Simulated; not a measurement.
# Ti3Si: a relaxation, part 2 of 2

Aim: relax the cell and atoms of Ti3Si.

DFT PBE, scalar-relativistic, plane waves, PAW.

### Step 3. Full relaxation

input.yaml

```yaml
crystal:
  lattice:
    - [0.0, 3.144356, 3.144356]
    - [3.144356, 0.0, 3.144356]
    - [3.144356, 3.144356, 0.0]
  atoms:
    - { symbol: Ti, position: [0.75, 0.75, 0.75], spin: 0.18 }
    - { symbol: Ti, position: [0.25, 0.25, 0.25], spin: 0.18 }
    - { symbol: Ti, position: [0.0, 0.0, 0.0], spin: 0.96 }
    - { symbol: Si, position: [0.5, 0.5, 0.5] }
basis:
  ecutwfc: 420
kpoints:
  mp_grid: { grid: [12, 12, 12] }
hamiltonian:
  xc: pbe
scf:
  occupations: { method: gaussian, width: 0.1 }
output:
  forces: true
  stress: true
  eigenvalues: true
  populations: true
magnetization:
  spin_polarized: true
relax:
  adjacent_minimum: "off"
  f_tol: 0.005
  max_steps: 80
  cell: { stress_tol: 0.05 }
```

Started as:

```
> dft run input.yaml --threads 2 --pin off --max-ram 5120MiB --backend cpu --events-out ev --progress --plain --runs-dir out
```

The log of the run:

```text
Warning: RAYON_NUM_THREADS=2 ignored (pool sized by the plan → 2); use --threads N
Engine: dft, aarch64-unknown-linux-gnu
Pseudopotentials: kind: paw
Pseudopotential: Ti, paw, valence charge 12, recommended cutoff 420 eV (normal), Ti.paw
Pseudopotential: Si, paw, valence charge 4, recommended cutoff 420 eV (normal), Si.paw
Functional definition: PBE
  parameter kappa = 0.804
  parameter beta = 0.06672455060314922
  exchange = pbe_x(kappa = kappa, mu = beta*pi^2/3)
  correlation = pbe_c(beta = beta)
Crystal: 4 atoms, lattice volume = 62.176 Å³
Basis set: ecut = 420 eV, 1243 PW (Γ), exchange–correlation on 60×60×60 points (8 copies of the dense FFT grid, shifted against one another)
Bands: 25, of which v1, the nominal top of the filled ones, is band 20 counted from 1 (19 counted from 0)
Symmetry: 48 space group operations
Space group: Fm-3m (ITA 225), of the structure as read, at distance tolerance 4.0e-5 Å
Magnetic group: BNS 225.116 (UNI 1618), of the structure as read, at distance tolerance 4.0e-5 Å
k-points: 72 of 1728
Non-local potential: Ti, projectors of the file, l = 0: 3, l = 1: 2, l = 2: 3, l = 3: 1
Non-local potential: Si, projectors of the file, l = 0: 2, l = 1: 2, l = 2: 2
PAW form: soft (Blöchl's): semilocal exchange-correlation on the pseudo side does not see the compensation charge
PAW one-centre angular grid: Ti, 590 points (default); XC on 64 Gauss nodes
PAW one-centre angular grid: Si, 110 points (default); XC on 64 Gauss nodes
Initial density: superposition of atomic densities (chi_scale 0.1, normalization cell)
Starting moments: Σ|m| = 1.32 μB on 3 of 4 sites
Initial wavefunctions: pseudopotential atomic-orbital guess
Functional: x = pbe(κ = 0.804, μ = 0.2195149727645171), c = pbe(β = 0.06672455060314922)
SCF iter   1: F=—  HF=-8136.021108 eV  |F-HF|=—  |Δ(HF+E_count)|=         —  Δρ=2.85e-2 (↑2.85e-2 ↓2.09e-2)  dr2=1.33e0  dr2_m=4.16e-2  M=1.287 μB ∫|m|=1.318 μB  β_m=0.30  ethr=3.10e-3  ⟨swp⟩=5.0  Hψ=15010  notcnv=0
Mixer restart at iter 1: flushing history
preconditioner: auto → Kerker (q_TF=auto, 2.535 Å⁻¹)  [metal: Δε(μ)=0.001 eV  Ē_g=4.387 eV  σ=0.100 eV  W_gap=0.01  n_scr=14 (ndim 8)  ℏωp=18.8 eV  f_vac=0.000  D(μ)=4.52/eV (n_scr^D=58)]
spin=Collinear: Kerker preconditioning applied to the charge; magnetization (m = ρ↑ − ρ↓) channel mixes plain (no charge-response kernel on spin).
SCF iter   2: F=—  HF=-8135.727460 eV  |F-HF|=—  |Δ(HF+E_count)|=   2.94e-1  Δρ=1.80e-2 (↑1.80e-2 ↓1.29e-2)  dr2=4.77e-1  dr2_m=2.13e-2  M=1.321 μB ∫|m|=1.362 μB  β_m=0.50  ethr=3.10e-3  ⟨swp⟩=2.0  Hψ=5567  notcnv=0  defer=3
SCF iter   3: F=—  HF=-8136.000281 eV  |F-HF|=—  |Δ(HF+E_count)|=   2.73e-1  Δρ=5.64e-3 (↑5.64e-3 ↓4.13e-3)  dr2=4.84e-2  dr2_m=2.34e-3  M=1.390 μB ∫|m|=1.449 μB  β_m=0.75  ethr=1.19e-3  ⟨swp⟩=2.5  Hψ=5552  notcnv=0  defer=3
SCF iter   4: F=—  HF=-8136.097228 eV  |F-HF|=—  |Δ(HF+E_count)|=         —  Δρ=1.70e-3 (↑1.23e-3 ↓1.70e-3)  dr2=2.44e-3  dr2_m=7.83e-4  M=1.479 μB ∫|m|=1.550 μB  β_m=0.75  ethr=1.21e-4  ⟨swp⟩=2.0  Hψ=5538  notcnv=0  defer=3
Mixer restart at iter 4: flushing history
SCF iter   5: F=—  HF=-8136.099134 eV  |F-HF|=—  |Δ(HF+E_count)|=   1.91e-3  Δρ=1.61e-3 (↑1.61e-3 ↓1.01e-3)  dr2=8.82e-4  dr2_m=8.40e-4  M=1.513 μB ∫|m|=1.590 μB  β_m=0.84  ethr=6.09e-6  ⟨swp⟩=2.0  Hψ=7395  notcnv=0  defer=5
SCF iter   6: F=—  HF=-8136.099229 eV  |F-HF|=—  |Δ(HF+E_count)|=   9.51e-5  Δρ=7.16e-4 (↑3.92e-4 ↓7.16e-4)  dr2=7.03e-4  dr2_m=6.08e-5  M=1.516 μB ∫|m|=1.598 μB  β_m=0.82  ethr=2.21e-6  ⟨swp⟩=2.0  Hψ=6298  notcnv=0  defer=2
SCF iter   7: F=—  HF=-8136.099687 eV  |F-HF|=—  |Δ(HF+E_count)|=   4.58e-4  Δρ=2.37e-4 (↑2.37e-4 ↓1.34e-4)  dr2=2.76e-5  dr2_m=1.58e-5  M=1.535 μB ∫|m|=1.623 μB  β_m=0.91  ethr=1.76e-6  ⟨swp⟩=2.4  Hψ=5603  notcnv=0  defer=2
SCF iter   8: F=—  HF=-8136.099704 eV  |F-HF|=—  |Δ(HF+E_count)|=   1.66e-5  Δρ=9.37e-5 (↑9.37e-5 ↓6.37e-5)  dr2=6.18e-6  dr2_m=2.04e-6  M=1.536 μB ∫|m|=1.626 μB  β_m=0.86  ethr=6.91e-8  ⟨swp⟩=2.0  Hψ=5937  notcnv=0  defer=2
SCF iter   9: F=—  HF=-8136.099705 eV  |F-HF|=—  |Δ(HF+E_count)|=   1.20e-6  Δρ=1.69e-5 (↑1.59e-5 ↓1.69e-5)  dr2=1.00e-7  dr2_m=1.25e-7  M=1.537 μB ∫|m|=1.627 μB  β_m=0.93  ethr=1.54e-8  ⟨swp⟩=2.0  Hψ=6289  notcnv=0  defer=2
SCF iter  10: F=—  HF=-8136.099705 eV  |F-HF|=—  |Δ(HF+E_count)|=   1.20e-7  Δρ=3.62e-6 (↑3.59e-6 ↓3.62e-6)  dr2=1.99e-8  dr2_m=2.17e-9  M=1.537 μB ∫|m|=1.627 μB  β_m=0.97  ethr=2.51e-10  ⟨swp⟩=2.2  Hψ=6257  notcnv=0  defer=2
iter 11 did not close the SCF: its close was put off until two iterations running show no level that it waits for move by more than its bar (scf_convergence_deferred on its scf_iter line)
SCF iter  11: F=-8136.099705 eV  HF=-8136.099705 eV  |F-HF|=3.42e-10  |Δ(HF+E_count)|=   1.45e-8  Δρ=5.56e-7 (↑3.28e-7 ↓5.56e-7)  dr2=4.48e-10  dr2_m=3.24e-11  M=1.537 μB ∫|m|=1.627 μB  β_m=0.98  ethr=4.97e-11  ⟨swp⟩=1.7  Hψ=11562  notcnv=0
iter 12 did not close the SCF: its close was put off until two iterations running show no level that it waits for move by more than its bar (scf_convergence_deferred on its scf_iter line)
SCF iter  12: F=-8136.099705 eV  HF=-8136.099705 eV  |F-HF|=4.47e-10  |Δ(HF+E_count)|=  9.19e-11  Δρ=3.75e-7 (↑3.75e-7 ↓3.41e-7)  dr2=4.94e-10  dr2_m=9.06e-12  M=1.537 μB ∫|m|=1.627 μB  β_m=0.99  ethr=1.12e-12  ⟨swp⟩=1.0  Hψ=9161  notcnv=0
SCF iter  13: F=-8136.099705 eV  HF=-8136.099705 eV  |F-HF|=1.82e-11  |Δ(HF+E_count)|=  3.00e-11  Δρ=8.11e-8 (↑8.11e-8 ↓7.88e-8)  dr2=2.03e-11  dr2_m=5.49e-13  M=1.537 μB ∫|m|=1.627 μB  ethr=1.12e-12  ⟨swp⟩=1.0  Hψ=8368  notcnv=0
SCF 1 converged in 13 iterations: F = -8136.099705 eV  dr2 = 2.03e-11
relax step   1: F+E_penalty+E_count = -8136.09970522 eV  Δ(F+E_penalty+E_count) = +0.000e0 eV  max|allowed force component| = 3.238e-17 eV/Å  Δτ_max = 0.0000 Å  P = +0.053 GPa  Ω = 62.176 Å³  (13 SCF iters, dr2 threshold 1.00e-7 eV, accepted)
Crystal: 4 atoms, lattice volume = 62.215 Å³
Initial density: handed on by an earlier stage of this run
Starting moments: Σ|m| = 1.32 μB on 3 of 4 sites; this step starts from the density that it was given
Initial wavefunctions: those handed on with the density
iter 1 solved again at ethr=1.41e-9 eV; its pass at ethr=3.10e-3 eV (dr2=5.63e-7 eV) is discarded
SCF iter   1: F=—  HF=-8136.099697 eV  |F-HF|=—  |Δ(HF+E_count)|=         —  Δρ=2.37e-5 (↑2.37e-5 ↓1.61e-5)  dr2=8.59e-7  dr2_m=6.29e-8  M=1.537 μB ∫|m|=1.627 μB  β_m=0.65  ethr=1.41e-9  ⟨swp⟩=2.0  Hψ=20630  notcnv=0
preconditioner: auto → none  [metal: Δε(μ)=0.016 eV  Ē_g=3.887 eV  σ=0.100 eV  W_gap=0.09  n_scr=8 (ndim 8)  ℏωp=18.8 eV  f_vac=0.000  D(μ)=3.19/eV (n_scr^D=26)]
SCF iter   2: F=—  HF=-8136.099698 eV  |F-HF|=—  |Δ(HF+E_count)|=   1.20e-6  Δρ=2.12e-5 (↑1.68e-5 ↓2.12e-5)  dr2=1.07e-6  dr2_m=1.82e-8  M=1.537 μB ∫|m|=1.628 μB  β_m=0.33  ethr=1.41e-9  ⟨swp⟩=2.0  Hψ=6583  notcnv=0
SCF iter   3: F=—  HF=-8136.099700 eV  |F-HF|=—  |Δ(HF+E_count)|=   1.54e-6  Δρ=7.73e-6 (↑7.64e-6 ↓7.73e-6)  dr2=2.72e-8  dr2_m=2.35e-8  M=1.537 μB ∫|m|=1.628 μB  β_m=0.61  ethr=1.41e-9  ⟨swp⟩=2.2  Hψ=5782  notcnv=0
SCF iter   4: F=—  HF=-8136.099702 eV  |F-HF|=—  |Δ(HF+E_count)|=   2.50e-6  Δρ=5.19e-6 (↑2.63e-6 ↓5.19e-6)  dr2=1.10e-8  dr2_m=7.21e-9  M=1.537 μB ∫|m|=1.628 μB  β_m=0.80  ethr=6.80e-11  ⟨swp⟩=2.3  Hψ=6225  notcnv=0
SCF iter   5: F=—  HF=-8136.099702 eV  |F-HF|=—  |Δ(HF+E_count)|=   1.58e-7  Δρ=6.39e-6 (↑6.39e-6 ↓2.67e-6)  dr2=3.00e-8  dr2_m=8.96e-9  M=1.538 μB ∫|m|=1.628 μB  β_m=0.70  ethr=2.76e-11  ⟨swp⟩=2.4  Hψ=6407  notcnv=0
SCF iter   6: F=—  HF=-8136.099702 eV  |F-HF|=—  |Δ(HF+E_count)|=   4.38e-8  Δρ=2.32e-6 (↑2.09e-6 ↓2.32e-6)  dr2=1.01e-8  dr2_m=8.15e-10  M=1.538 μB ∫|m|=1.628 μB  β_m=0.61  ethr=2.76e-11  ⟨swp⟩=2.0  Hψ=6574  notcnv=0
SCF iter   7: F=—  HF=-8136.099702 eV  |F-HF|=—  |Δ(HF+E_count)|=   6.22e-8  Δρ=8.22e-7 (↑8.22e-7 ↓7.22e-7)  dr2=8.82e-10  dr2_m=1.82e-10  M=1.538 μB ∫|m|=1.628 μB  β_m=0.80  ethr=2.53e-11  ⟨swp⟩=2.0  Hψ=4821  notcnv=0
SCF iter   8: F=-8136.099702 eV  HF=-8136.099702 eV  |F-HF|=1.59e-10  |Δ(HF+E_count)|=   1.21e-8  Δρ=3.29e-7 (↑1.30e-7 ↓3.29e-7)  dr2=1.89e-10  dr2_m=1.12e-11  M=1.538 μB ∫|m|=1.628 μB  ethr=2.20e-12  ⟨swp⟩=1.1  Hψ=10671  notcnv=0
SCF 2 converged in 8 iterations: F = -8136.099702 eV  dr2 = 1.89e-10
relax step   2: F+E_penalty+E_count = -8136.09970238 eV  Δ(F+E_penalty+E_count) = +2.838e-6 eV  max|allowed force component| = 1.527e-16 eV/Å  Δτ_max = 0.0000 Å  P = -0.029 GPa  Ω = 62.215 Å³  energy of the carried Pulay correction = -5.674e-6 eV  (8 SCF iters, dr2 threshold 6.97e-9 eV, accepted)
Initial wavefunctions: pseudopotential atomic-orbital guess (no wavefunctions were taken with the density)
iter 1 solved again at ethr=1.25e-8 eV; its pass at ethr=3.10e-3 eV (dr2=4.99e-6 eV) is discarded
SCF iter   1: F=—  HF=-8136.099706 eV  |F-HF|=—  |Δ(HF+E_count)|=         —  Δρ=3.95e-7 (↑3.27e-7 ↓3.95e-7)  dr2=6.85e-11  dr2_m=2.06e-11  M=1.538 μB ∫|m|=1.628 μB  β_m=0.65  ethr=1.25e-8  ⟨swp⟩=3.7  Hψ=24341  notcnv=0
eigensolver tolerance schedule: the retry pair's looser diagonalisation over-reported the residual by 72784.79 of it (diagonalisation noise at 0.41 of the residual, at the tolerance the schedule requests for it); recorded, not acted on — ethr = c·dr2/N_el stays at c = 1.0e-1
preconditioner: auto → none  [metal: Δε(μ)=0.016 eV  Ē_g=3.889 eV  σ=0.100 eV  W_gap=0.09  n_scr=8 (ndim 8)  ℏωp=18.8 eV  f_vac=0.000  D(μ)=3.18/eV (n_scr^D=26)]
SCF iter   2: F=—  HF=-8136.099707 eV  |F-HF|=—  |Δ(HF+E_count)|=   8.87e-7  Δρ=2.64e-7 (↑2.64e-7 ↓2.07e-7)  dr2=3.33e-11  dr2_m=2.24e-11  M=1.538 μB ∫|m|=1.628 μB  β_m=0.50  ethr=1.00e-12  ⟨swp⟩=2.7  Hψ=6853  notcnv=0
SCF iter   3: F=-8136.099707 eV  HF=-8136.099707 eV  |F-HF|=2.64e-11  |Δ(HF+E_count)|=  1.91e-11  Δρ=1.84e-7 (↑9.05e-8 ↓1.84e-7)  dr2=3.44e-11  dr2_m=5.18e-12  M=1.538 μB ∫|m|=1.628 μB  ethr=1.00e-12  ⟨swp⟩=3.5  Hψ=12578  notcnv=0
SCF 3 converged in 3 iterations: F = -8136.099707 eV  dr2 = 3.44e-11
relax step   3: F+E_penalty+E_count = -8136.09970713 eV  Δ(F+E_penalty+E_count) = -4.746e-6 eV  max|allowed force component| = 1.434e-16 eV/Å  Δτ_max = 0.0000 Å  P = -0.030 GPa  Ω = 62.215 Å³  stress off target by 2.95e-2 GPa  SCF on the basis re-selected at this cell (its energy is not comparable with the rows above)  (3 SCF iters)
basis re-selected at this cell: Δ(F+E_penalty+E_count) = -4.746e-6 eV, ΔP = -0.000 GPa vs the last step (what re-selecting the basis moved, of the pressure what is left beyond the Pulay correction that the steps carried, after the strain that the cell walked since its last selection, with what the two solves' SCF thresholds leave and, on support functions, any second-order correction that the steps lacked; it is no measure of the basis error at this ecutwfc). This SCF's stress stands 2.95e-2 GPa from its target on what of the cell is left free (relax.cell.stress_tol is 5.00e-2 GPa) and its largest allowed force component is 1.43e-16 eV/Å (relax.f_tol is 5.00e-3 eV/Å): within both
SCF converged after 3 iterations
Magnetization: 1.5376 μB (20.7688 up, 19.2312 down)
Absolute magnetization: 1.6398 μB (∫|ρ↑−ρ↓|, with the PAW one-centre terms)
Spin contamination: 0.0568 ħ² per cell (⟨S²⟩ above its minimum at these occupations)
Per-site moments (μB) at R_I (Å): [(0.1797528417569547, 1.12351054276095), (0.1797528417569548, 1.1235105427609502), (0.8370827200419616, 1.12351054276095), (-0.028308486400644615, 1.1235105427609502)]
Free energy (F): -8136.099707 eV
Harris-Foulkes:  -8136.099707 eV  (|F-HF|=2.64e-11)
Internal energy: -8136.083799 eV  (E = F + TS)
E sigma→0 (E₀):  -8136.091753 eV
Entropy (-TS):   -0.015908 eV (-3.977 meV/atom)
Fermi energy:    13.721485 eV
--- Per-component energies (eV) ---
  E_band       = -422.153134
  E_kinetic    = 864.981948
  E_local      = -2615.304959  (includes V_loc(G=0)·N_el)
  E_nonlocal   = 51.483047
  E_hartree    = 1105.720102
  E_xc         = -350.179642
  E_vxc        = -416.182549  (∫ρ·V_xc dr)
  E_paw        = -3657.718833  (= ΣΔE_a)
  E_vpaw       = -518.571050  (= ΣTr[D̂ρ^β])
  E_aug_tail   = 0.000372  (compensation charges beyond the density's cutoff)
  E_ewald      = -3535.065834
  E_smearing   = -0.015908  (= −TS)
  E_closure    = 0.000000  (closes the sum)
  Σ components = -8136.099707   (vs F -8136.099707, Δ=0.00e0)
--- Forces (eV/Å), atoms counted from 1 ---
  atom   1  Ti    -0.00000000    -0.00000000     0.00000000
  atom   2  Ti    -0.00000000     0.00000000    -0.00000000
  atom   3  Ti     0.00000000    -0.00000000    -0.00000000
  atom   4  Si     0.00000000    -0.00000000    -0.00000000
  max |Σ_I F_I| component: 7.40e-17 eV/Å
--- Stress (GPa, compression-positive) ---
       -0.029519      -0.000000       0.000000
       -0.000000      -0.029519      -0.000000
        0.000000      -0.000000      -0.029519
  P = ⅓ Tr σ = -0.0295 GPa (-0.295 kbar)
--- Band table (eV; the first three rows and the last of 144) ---
  k-point 0 ↑: bands = ["-42.9829", "-42.8507", "-42.7146", "-19.3550", "-19.3550", "-19.3550", "-19.2532", "-19.2532", "-19.2532", "-18.8920", "-18.8920", "-18.8920", "4.1874", "10.8389", "10.8389", "10.8389", "11.5578", "11.5578", "13.2266", "13.2266", "13.2266", "15.5746", "15.8303", "15.8303", "15.8303"]
  k-point 1 ↑: bands = ["-42.9795", "-42.8515", "-42.7172", "-19.3732", "-19.3650", "-19.3650", "-19.2444", "-19.2444", "-19.2273", "-18.9007", "-18.8908", "-18.8908", "4.2606", "10.6909", "10.7925", "10.7925", "11.6816", "11.6816", "13.1687", "13.2104", "13.2104", "15.6273", "15.7228", "15.7228", "15.7934"]
  k-point 2 ↑: bands = ["-42.9695", "-42.8540", "-42.7249", "-19.3992", "-19.3867", "-19.3867", "-19.2264", "-19.2264", "-19.1824", "-18.9226", "-18.8873", "-18.8873", "4.4715", "10.3166", "10.7192", "10.7192", "11.9739", "11.9739", "12.9894", "13.1717", "13.1717", "15.2902", "15.4592", "15.4592", "16.3300"]
  k-point 71 ↓: bands = ["-42.7244", "-42.7244", "-42.0562", "-19.2602", "-19.1304", "-19.1078", "-19.1078", "-18.9317", "-18.9313", "-18.3124", "-18.3124", "-18.2598", "5.9188", "9.9016", "9.9016", "10.9905", "12.1693", "13.2115", "13.2115", "14.0038", "14.3525", "14.3525", "14.5590", "15.3409", "16.1428"]
--- Relaxed structure (2 steps of the walk, 2 accepted, 1 SCFs on fresh bases) ---
  F+E_penalty+E_count = -8136.09970713 eV   max|allowed force component| = 1.434e-16 eV/Å   (the final SCF, on the basis selected at the relaxed cell)
  cell:  # Å, volume = 62.2154 Å³
    - [0.0, 3.145013887517174, 3.145013887517174]
    - [3.145013887517174, 9.951898501749196e-38, 3.145013887517174]
    - [3.145013887517174, 3.145013887517174, -6.966328951224441e-37]
  atoms:
    - { symbol: Ti, position: [0.7500000000000001, 0.7500000000000001, 0.7500000000000001] }
    - { symbol: Ti, position: [0.25, 0.25, 0.25] }
    - { symbol: Ti, position: [-1.7784940567518105e-35, 1.0288149476277288e-35, 4.139185719525513e-35] }
    - { symbol: Si, position: [0.5, 0.5, 0.5] }
--- Löwdin populations: 4 sites ---
  site symbol       q [e]    m [muB]
     0     Ti     11.6117     0.2043
     1     Ti     11.6117     0.2043
     2     Ti     11.8201     1.0831
     3     Si      4.5841    -0.0271
  spilling = 0.009310 (of n_electrons = 40.000000)
```

It took 44 s on 2 threads of Arm Neoverse N1, shared host; peak memory 0.49 GiB.

The steps of the relaxation:

| step | E - E(step 1) (eV/cell) | largest force component (eV/Å) | pressure (GPa) | volume (Å³) |
| --- | --- | --- | --- | --- |
| 1 | 0.0000 | 0.0000 | 0.05 | 62.18 |
| 2 | 0.0000 | 0.0000 | -0.03 | 62.22 |
| 3 | 0.0000 | 0.0000 | -0.03 | 62.22 |

Step 1 is the start. Step 3 repeats the geometry before it on a plane-wave basis chosen anew for that cell, so its energy need not be comparable with the rows above.

Lengths and angles in the start's conventional setting:

|  | before | after | change |
| --- | --- | --- | --- |
| a (Å) | 6.289 | 6.290 | 0.0 % |
| b (Å) | 6.289 | 6.290 | 0.0 % |
| c (Å) | 6.289 | 6.290 | 0.0 % |
| volume (Å³/atom) | 15.54 | 15.55 | +0.1 % |
| shortest distance (Å) | 2.723 | 2.724 | 0.0 % |
| space group (0.01 Å) | Fm-3m | Fm-3m | same |

The run keeps the 48 symmetry operations of the start, so it could not have lowered the symmetry.

Site by site:

```tsv
atom	moment in the atom's sphere (μB)	Löwdin electrons
Ti1	0.18	11.61
Ti2	0.18	11.61
Ti3	0.84	11.82
Si4	-0.03	4.58
```

The Löwdin counts miss 0.37 of the 40 electrons, which the atomic orbitals do not span, so they are no charges.

### Step 4. Results

This closing draws on all 2 parts. Changes of volume or cell count from the first structure of part 1.

| quantity | value |
| --- | --- |
| relaxed cell (conventional) | a = 6.290 Å, b = 6.290 Å, c = 6.290 Å, α = 90.00°, β = 90.00°, γ = 90.00° |
| space group (0.01 Å) | Fm-3m (No. 225) |
| volume | 15.55 Å³/atom |
| formation energy (elements from runs with the same settings, not shown) | -0.32 eV/atom |
| total moment | 1.54 μB/cell |
| gap on the mesh | none (metal) |

**Reading.** The volume hardly moved (+0.1 %).
